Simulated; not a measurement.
# BH12NSi4: one molecule under many settings, part 2 of 2

Gaussian basis; the settings change from run to run.

### Step 7. B97/def2-TZVPD

Set apart from the defaults: coordinates scaled by 1.12, finite nuclei, relativity set to none.

Contents of in.yaml:

```yaml
crystal:
  periodic: [false, false, false]
  atoms:
    - {symbol: B, position_ang: [0.322778, -0.084768, -1.861222]}
    - {symbol: N, position_ang: [-0.453723, -0.173581, -0.494850]}
    - {symbol: Si, position_ang: [-0.916549, -1.959821, 0.212136]}
    - {symbol: Si, position_ang: [1.194833, -3.094945, 1.273127]}
    - {symbol: Si, position_ang: [-0.935640, 1.423735, 0.552951]}
    - {symbol: Si, position_ang: [0.112634, 3.604729, -0.449992]}
    - {symbol: H, position_ang: [0.635618, -1.213800, -2.522985]}
    - {symbol: H, position_ang: [0.675809, 1.109704, -2.367907]}
    - {symbol: H, position_ang: [-2.087294, -1.736646, 1.380279]}
    - {symbol: H, position_ang: [-1.556668, -2.893352, -1.007718]}
    - {symbol: H, position_ang: [1.797422, -2.128206, 2.489683]}
    - {symbol: H, position_ang: [2.375959, -3.294994, 0.115155]}
    - {symbol: H, position_ang: [0.801480, -4.583924, 1.910776]}
    - {symbol: H, position_ang: [-0.401151, 1.199445, 2.119004]}
    - {symbol: H, position_ang: [-2.597620, 1.550980, 0.628536]}
    - {symbol: H, position_ang: [1.769997, 3.482420, -0.546588]}
    - {symbol: H, position_ang: [-0.507731, 3.948714, -1.955348]}
    - {symbol: H, position_ang: [-0.272267, 4.857188, 0.582980]}
basis:
  gaussian: {orbitals: def2-TZVPD, nuclear_model: gaussian}
hamiltonian: {xc: {name: B97}, pseudopotentials: {relativity: none}}
output: {forces: true}
```

On the command line:

```
> dft run in.yaml --threads 4 --pin off --events-out ev --progress --plain --max-ram 11315MiB
```

What it wrote, shortened:

```text
Functional definition: B97
  name "B97"
  cite "Becke, J. Chem. Phys. 107, 8554 (1997) doi:10.1063/1.475007"
[...]
      + integral(e_c_pw_opposite_spin*poly(b97_u_opposite, cos0, cos1, cos2))
2112 factors; their error is unknown
[...]
mean field -33866.39671876 eV, -1244.5671239464 hartree, gradient 3.7e-5 eV, S^2 0.000000; 0 other end points of the search recorded, 0 dependent functions left out
[...]
reference -33866.39677198 eV, -1244.5671259019 hartree; 40, 40 occupied and 314, 314 virtual orbitals, 2112 factors
Total energy: -33866.39677198 eV, -1244.5671259019 hartree
Atom 0 at     0.322778    -0.084768    -1.861222 Å, force    -0.909204    -0.105549     1.623268 eV/Å
Atom 1 at    -0.453723    -0.173581    -0.494850 Å, force     0.698185    -0.042860    -1.152022 eV/Å
Atom 2 at    -0.916549    -1.959821     0.212136 Å, force    -0.284347     1.033989    -0.424256 eV/Å
[...]
Atom 8 at    -2.087294    -1.736646     1.380279 Å, force     1.550187    -0.241307    -1.556309 eV/Å
Atom 9 at    -1.556668    -2.893352    -1.007718 Å, force     0.867019     1.276057     1.583724 eV/Å
Atom 10 at     1.797422    -2.128206     2.489683 Å, force    -0.802417    -1.294292    -1.613817 eV/Å
Atom 11 at     2.375959    -3.294994     0.115155 Å, force    -1.572973     0.257613     1.547014 eV/Å
Atom 12 at     0.801480    -4.583924     1.910776 Å, force     0.515733     1.969975    -0.845726 eV/Å
Atom 13 at    -0.401151     1.199445     2.119004 Å, force    -0.683312     0.256037    -2.076067 eV/Å
Atom 14 at    -2.597620     1.550980     0.628536 Å, force     2.185097    -0.204122    -0.134940 eV/Å
Atom 15 at     1.769997     3.482420    -0.546588 Å, force    -2.223804     0.158643     0.127777 eV/Å
Atom 16 at    -0.507731     3.948714    -1.955348 Å, force     0.830308    -0.471447     2.018212 eV/Å
Atom 17 at    -0.272267     4.857188     0.582980 Å, force     0.507532    -1.662195    -1.365417 eV/Å
Dipole moment:    -0.072631    -0.011224     0.135108 e Å
```

Run time: 28 s. Hardware: 4 threads of Arm Neoverse V1, shared host; peak memory 1.9 GiB.

Largest force 2.496 eV/Å, dipole 0.74 D.

### Step 8. BLYP/def2-mTZVPP

Set apart from the defaults: D3(BJ) dispersion.

Contents of in.yaml:

```yaml
crystal:
  periodic: [false, false, false]
  atoms:
    - {symbol: B, position_ang: [0.288195, -0.075686, -1.661805]}
    - {symbol: N, position_ang: [-0.405110, -0.154983, -0.441830]}
    - {symbol: Si, position_ang: [-0.818347, -1.749840, 0.189407]}
    - {symbol: Si, position_ang: [1.066815, -2.763343, 1.136720]}
    - {symbol: Si, position_ang: [-0.835393, 1.271192, 0.493706]}
    - {symbol: Si, position_ang: [0.100566, 3.218508, -0.401778]}
    - {symbol: H, position_ang: [0.567516, -1.083750, -2.252665]}
    - {symbol: H, position_ang: [0.603401, 0.990807, -2.114203]}
    - {symbol: H, position_ang: [-1.863655, -1.550577, 1.232392]}
    - {symbol: H, position_ang: [-1.389882, -2.583350, -0.899748]}
    - {symbol: H, position_ang: [1.604841, -1.900184, 2.222931]}
    - {symbol: H, position_ang: [2.121392, -2.941959, 0.102817]}
    - {symbol: H, position_ang: [0.715607, -4.092789, 1.706050]}
    - {symbol: H, position_ang: [-0.358170, 1.070933, 1.891968]}
    - {symbol: H, position_ang: [-2.319303, 1.384804, 0.561193]}
    - {symbol: H, position_ang: [1.580355, 3.109303, -0.488025]}
    - {symbol: H, position_ang: [-0.453331, 3.525637, -1.745847]}
    - {symbol: H, position_ang: [-0.243096, 4.336775, 0.520518]}
basis:
  gaussian: {orbitals: def2-mTZVPP}
hamiltonian: {xc: {name: BLYP}, dispersion: d3bj}
output: {forces: true}
```

Launched as before.

What it wrote, shortened:

```text
Functional definition: BLYP
  name "BLYP"
  cite "Becke, Phys. Rev. A 38, 3098 (1988) doi:10.1103/PhysRevA.38.3098"
  cite "Lee, Yang & Parr, Phys. Rev. B 37, 785 (1988) doi:10.1103/PhysRevB.37.785"
[...]
2000 factors; their error is unknown
[...]
mean field -33872.83750418 eV, -1244.8038184449 hartree, gradient 5.4e-5 eV, S^2 0.000000; 0 other end points of the search recorded, 0 dependent functions left out
[...]
reference -33872.83804686 eV, -1244.8038383879 hartree; 40, 40 occupied and 171, 171 virtual orbitals, 2000 factors
Total energy: -33873.99190293 eV, -1244.8462418164 hartree
Atom 0 at     0.288195    -0.075686    -1.661805 Å, force     0.217117     0.029635    -0.385057 eV/Å
Atom 1 at    -0.405110    -0.154983    -0.441830 Å, force     0.068391     0.004604    -0.174151 eV/Å
Atom 2 at    -0.818347    -1.749840     0.189407 Å, force    -0.245658    -0.464058     0.158378 eV/Å
[...]
Atom 8 at    -1.863655    -1.550577     1.232392 Å, force    -0.031109    -0.004685     0.019274 eV/Å
Atom 9 at    -1.389882    -2.583350    -0.899748 Å, force    -0.024504    -0.017344    -0.024076 eV/Å
Atom 10 at     1.604841    -1.900184     2.222931 Å, force     0.024786     0.017572     0.033207 eV/Å
Atom 11 at     2.121392    -2.941959     0.102817 Å, force     0.035782    -0.006978    -0.022753 eV/Å
Atom 12 at     0.715607    -4.092789     1.706050 Å, force     0.000249    -0.046971     0.025476 eV/Å
Atom 13 at    -0.358170     1.070933     1.891968 Å, force     0.002175    -0.013556     0.034443 eV/Å
Atom 14 at    -2.319303     1.384804     0.561193 Å, force    -0.040025    -0.009964     0.007086 eV/Å
Atom 15 at     1.580355     3.109303    -0.488025 Å, force     0.038219     0.008837    -0.004840 eV/Å
Atom 16 at    -0.453331     3.525637    -1.745847 Å, force    -0.007822     0.019068    -0.032550 eV/Å
Atom 17 at    -0.243096     4.336775     0.520518 Å, force    -0.007101     0.046674     0.026976 eV/Å
Dipole moment:    -0.087883    -0.038536     0.140408 e Å
```

Wall time 3.6 s (4 threads of Arm Neoverse V1, shared host).

Largest force 0.548 eV/Å, dipole 0.82 D.

### Step 9. wPBEh/def2-SVPD

This run has coordinates scaled by 0.96, a grid of angular degree 47, the search for lower states set to light.

Contents of in.yaml:

```yaml
crystal:
  periodic: [false, false, false]
  atoms:
    - {symbol: B, position_ang: [0.276667, -0.072659, -1.595333]}
    - {symbol: N, position_ang: [-0.388906, -0.148783, -0.424157]}
    - {symbol: Si, position_ang: [-0.785613, -1.679846, 0.181831]}
    - {symbol: Si, position_ang: [1.024142, -2.652810, 1.091252]}
    - {symbol: Si, position_ang: [-0.801977, 1.220345, 0.473958]}
    - {symbol: Si, position_ang: [0.096543, 3.089768, -0.385707]}
    - {symbol: H, position_ang: [0.544816, -1.040400, -2.162558]}
    - {symbol: H, position_ang: [0.579265, 0.951175, -2.029635]}
    - {symbol: H, position_ang: [-1.789109, -1.488554, 1.183096]}
    - {symbol: H, position_ang: [-1.334287, -2.480016, -0.863758]}
    - {symbol: H, position_ang: [1.540647, -1.824176, 2.134014]}
    - {symbol: H, position_ang: [2.036536, -2.824281, 0.098704]}
    - {symbol: H, position_ang: [0.686983, -3.929078, 1.637808]}
    - {symbol: H, position_ang: [-0.343844, 1.028096, 1.816289]}
    - {symbol: H, position_ang: [-2.226531, 1.329411, 0.538745]}
    - {symbol: H, position_ang: [1.517140, 2.984931, -0.468504]}
    - {symbol: H, position_ang: [-0.435198, 3.384612, -1.676013]}
    - {symbol: H, position_ang: [-0.233372, 4.163304, 0.499697]}
basis:
  gaussian: {orbitals: def2-SVPD, final_grid: {core_spheres: 20, valence_spheres: 16, degree: 47}}
hamiltonian: {xc: {name: wPBEh}}
scf: {lower_state_search: light}
```

Same command.

What it wrote, shortened:

```text
Functional definition: wPBEh
  name "wPBEh"
  cite "Heyd, Scuseria & Ernzerhof, J. Chem. Phys. 118, 8207 (2003) doi:10.1063/1.1564060"
  cite "Krukau, Vydrov, Izmaylov & Scuseria, J. Chem. Phys. 125, 224106 (2006) doi:10.1063/1.2404663"
  cite "Heyd & Scuseria, J. Chem. Phys. 120, 7274 (2004) doi:10.1063/1.1668634"
  cite "Ernzerhof & Perdew, J. Chem. Phys. 109, 3313 (1998) doi:10.1063/1.476928"
  cite "Perdew, Burke & Ernzerhof, Phys. Rev. Lett. 77, 3865 (1996) doi:10.1103/PhysRevLett.77.3865"
  parent pbe
[...]
2082 factors; their error is unknown
300 factors; integrals over basis functions are off by at most 2.8e-7 eV
[...]
mean field -33846.88459263 eV, -1243.8500665369 hartree, gradient 6.1e-5 eV, S^2 0.000000; 0 other end points of the search recorded, 0 dependent functions left out
reference -33846.88465755 eV, -1243.8500689225 hartree; 40, 40 occupied and 192, 192 virtual orbitals, 2082 factors
Total energy: -33846.88465755 eV, -1243.8500689225 hartree
```

Run time: 11 s. Hardware: 4 threads of Arm Neoverse V1, shared host; peak memory 0.84 GiB.

### Step 10. The runs in one table

```
               level  charge  multiplicity  geometry  functions  energy (eV)     time
  B2PLYP/def2-mTZVPP       0             1   relaxed        211   -33858.599    7.5 s
     HSE06/def2-SVPD       0             1   relaxed        232   -33845.125    9.5 s
PBE-QIDH/aug-cc-pVTZ       0             1   relaxed        568   -33850.238  2.9 min
        RPBE/pcseg-2       0             1    shaken        364   -33872.373    6.5 s
     BHLYP/def2-SVPD       0             3   relaxed        232   -33854.901     62 s
      B97/def2-TZVPD       0             1    scaled        354   -33866.397     28 s
    BLYP/def2-mTZVPP       0             1   relaxed        211   -33873.992    3.6 s
     wPBEh/def2-SVPD       0             1    scaled        232   -33846.885     11 s
```

### Step 11. Results

The summary covers parts 1 to 2.

```
                                         quantity                          value
                                             runs                              8
                                         quickest        BLYP/def2-mTZVPP, 3.6 s
                                          slowest  PBE-QIDH/aug-cc-pVTZ, 2.9 min
spread of total energies, same state and geometry                        28.9 eV
                  dipole, same state and geometry                 0.62 to 0.82 D
```

PBE-QIDH/aug-cc-pVTZ took 49 times as long as BLYP/def2-mTZVPP. The jobs differ in tasks and options as well as level. The totals spread over 29 eV; they can't be compared across methods or bases. At the PBE0-D4/def2-TZVP geometry and in the same state, the sound runs without point charges leave forces up to 0.55 eV/Å (BLYP/def2-mTZVPP), against 9.1 eV/Å where the atoms were moved. At that geometry and state the dipole changes by 33 % between the lowest and highest value.
